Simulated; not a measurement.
**C3N4: one candidate of a structure search**

Where does this trial cell of C3N4 go when cell and atoms are let free?

Computed with an electronic-structure code (DFT PBE, scalar-relativistic, plane waves, PAW, unless a step's input says otherwise).

## Step 1: The structure to begin with

The structure is hexagonal, space group P-6m2 (No. 187). Conventional cell: a = 4.784 Å, b = 4.784 Å, c = 14.000 Å, α = 90.00°, β = 90.00°, γ = 120.00°. C (site symmetry mm2) has 3 N at 1.33 to 1.46 Å as nearest neighbours. N (site symmetry mm2) has 2 C at 1.33 Å as nearest neighbours. Around N (site symmetry -6m2) lie 3 C at 1.46 Å.

As a file:

```xyz
7
Lattice="4.7844 0.0000 0.0000 -2.3922 4.1434 0.0000 0.0000 0.0000 14.0000" Properties=species:S:1:pos:R:3 pbc="T T F"
C     0.0000    1.3003    7.0000
C     1.2661    3.4933    7.0000
C    -1.2661    3.4933    7.0000
N     1.1712    0.6762    7.0000
N     0.0000    2.7623    7.0000
N     3.6132    0.6762    7.0000
N     2.3922    2.7911    7.0000
```

Its size is a rough estimate.

It is a sheet, periodic along a and b, with vacuum along c; volumes and pressures of the box carry no meaning, and space groups named for it are those of the box.

## Step 2: The guess as it stands, on a coarse mesh

input.yaml

```yaml
crystal:
  lattice:
    - [4.784434, 0.0, 0.0]
    - [-2.392217, 4.143441, 0.0]
    - [0.0, 0.0, 14.0]
  atoms:
    - { symbol: C, position: [0.156913, 0.313826, 0.5] }
    - { symbol: C, position: [0.686174, 0.843087, 0.5] }
    - { symbol: C, position: [0.156913, 0.843087, 0.5] }
    - { symbol: "N", position: [0.32639134, 0.16319567, 0.5] }
    - { symbol: "N", position: [0.33333333, 0.66666667, 0.5] }
    - { symbol: "N", position: [0.83680433, 0.16319567, 0.5] }
    - { symbol: "N", position: [0.83680433, 0.67360866, 0.5] }
  periodic: [true, true, false]
basis:
  ecutwfc: 420
kpoints:
  mp_grid: { grid: [6, 6, 1] }
hamiltonian:
  xc: pbe
scf:
  occupations: { method: gaussian, width: 0.1 }
  lower_state_search: "off"
output:
  forces: true
  stress: true
  eigenvalues: true
```

Launch:

```sh
$ dft run input.yaml --threads 1 --pin off --max-ram 2048MiB --backend cpu --events-out ev --progress --plain --runs-dir out
```

Log:

```text
[... 34 lines left out ...]
SCF 1 converged in 7 iterations: F = -2286.248966 eV  dr2 = 6.09e-8
SCF converged after 7 iterations
Free energy (F): -2286.248966 eV
Harris-Foulkes:  -2286.248966 eV  (|F-HF|=2.52e-8)
Internal energy: -2286.248966 eV  (E = F + TS)
E sigma→0 (E₀):  -2286.248966 eV
Fermi energy:    -3.700522 eV
--- Per-component energies (eV) ---
  E_band       = -456.135968
  E_kinetic    = 796.203737
  E_local      = -26555.896871  (includes V_loc(G=0)·N_el)
  E_nonlocal   = 264.916380
  E_hartree    = 12806.970412
  E_xc         = -379.439895
  E_vxc        = -477.210852  (∫ρ·V_xc dr)
  E_paw        = -808.197138  (= ΣΔE_a)
  E_vpaw       = -98.093729  (= ΣTr[D̂ρ^β])
  E_aug_tail   = 0.000425  (compensation charges beyond the density's cutoff)
  E_ewald      = 11589.193984
  E_smearing   = -0.000000  (= −TS)
  E_closure    = -0.000000  (closes the sum)
  Σ components = -2286.248966   (vs F -2286.248966, Δ=0.00e0)
--- Forces (eV/Å), atoms counted from 1 ---
  atom   1  C      0.00000000    -0.13705869     0.00000000
  atom   2  C      0.11869631     0.06852935     0.00000000
  atom   3  C     -0.11869631     0.06852935     0.00000000
  atom   4  N     -0.03291451    -0.01900320     0.00000000
  atom   5  N      0.00000000     0.00000000     0.00000000
  atom   6  N      0.03291451    -0.01900320     0.00000000
  atom   7  N      0.00000000     0.03800640     0.00000000
  max |Σ_I F_I| component: 4.51e-16 eV/Å
--- 2D stress c σ (N/m, compression-positive) ---
       -0.260569       0.000000       0.000000
        0.000000      -0.260569       0.000000
        0.000000       0.000000       0.000000
  P = ½ c Tr σ = -0.2606 N/m
--- Band table (eV; the first three rows and the last of 7) ---
  k-point 0: bands = ["-27.0028", "-22.7457", "-22.4742", "-22.4742", "-18.8828", "-18.8828", "-13.4528", "-12.8667", "-11.2810", "-11.2349", "-11.2349", "-8.1468", "-8.1468", "-7.1789", "-4.5125", "-4.5125", "-2.8885", "-2.8885", "-0.9310 (-0.9313°)", "-0.2109 (-0.2238°)", "0.4618", "0.7013", "1.3899"]
  k-point 1: bands = ["-26.8722", "-23.5377", "-22.5656", "-22.0906", "-18.5860", "-18.3064", "-13.6672", "-12.7011", "-11.9216", "-11.3891", "-10.8274", "-8.8693", "-8.2086", "-6.8985", "-5.0562", "-4.6201", "-2.7046", "-2.3957", "-0.6888 (-0.6890°)", "0.0318 (0.0190°)", "0.7057", "0.9445", "1.6654"]
  k-point 2: bands = ["-26.5156", "-24.4966", "-22.7257", "-21.9620", "-17.9068", "-16.9175", "-14.2720", "-13.3856", "-12.2395", "-11.5962", "-9.9831", "-9.8203", "-8.3242", "-6.7381", "-6.3903", "-4.8415", "-2.3268", "-1.3436", "0.0129 (0.0127°)", "0.7547 (0.7425°)", "1.4154", "1.6700", "1.9018"]
  k-point 6: bands = ["-26.0023", "-25.2099", "-23.3206", "-21.4288", "-17.0728", "-16.2405", "-14.7822", "-13.3572", "-13.0580", "-11.4364", "-10.9865", "-8.8642", "-7.9651", "-7.9270", "-6.2127", "-5.5801", "-2.5091", "0.0224", "1.6209 (1.6209°)", "1.7892 (1.7891°)", "1.9326 (1.9326°)", "2.3414", "2.6683"]
  ° read free of the cell's end (the report's vacuum.weakly_bound_levels)
```

Wall time 5.5 s (1 thread of Arm Neoverse V2, shared host); peak memory 0.45 GiB.

Read-out: largest force 0.14 eV/Å, gap on this mesh 1.62 eV. A cheap, loose relaxation comes first.

[end of part 1 of 4]
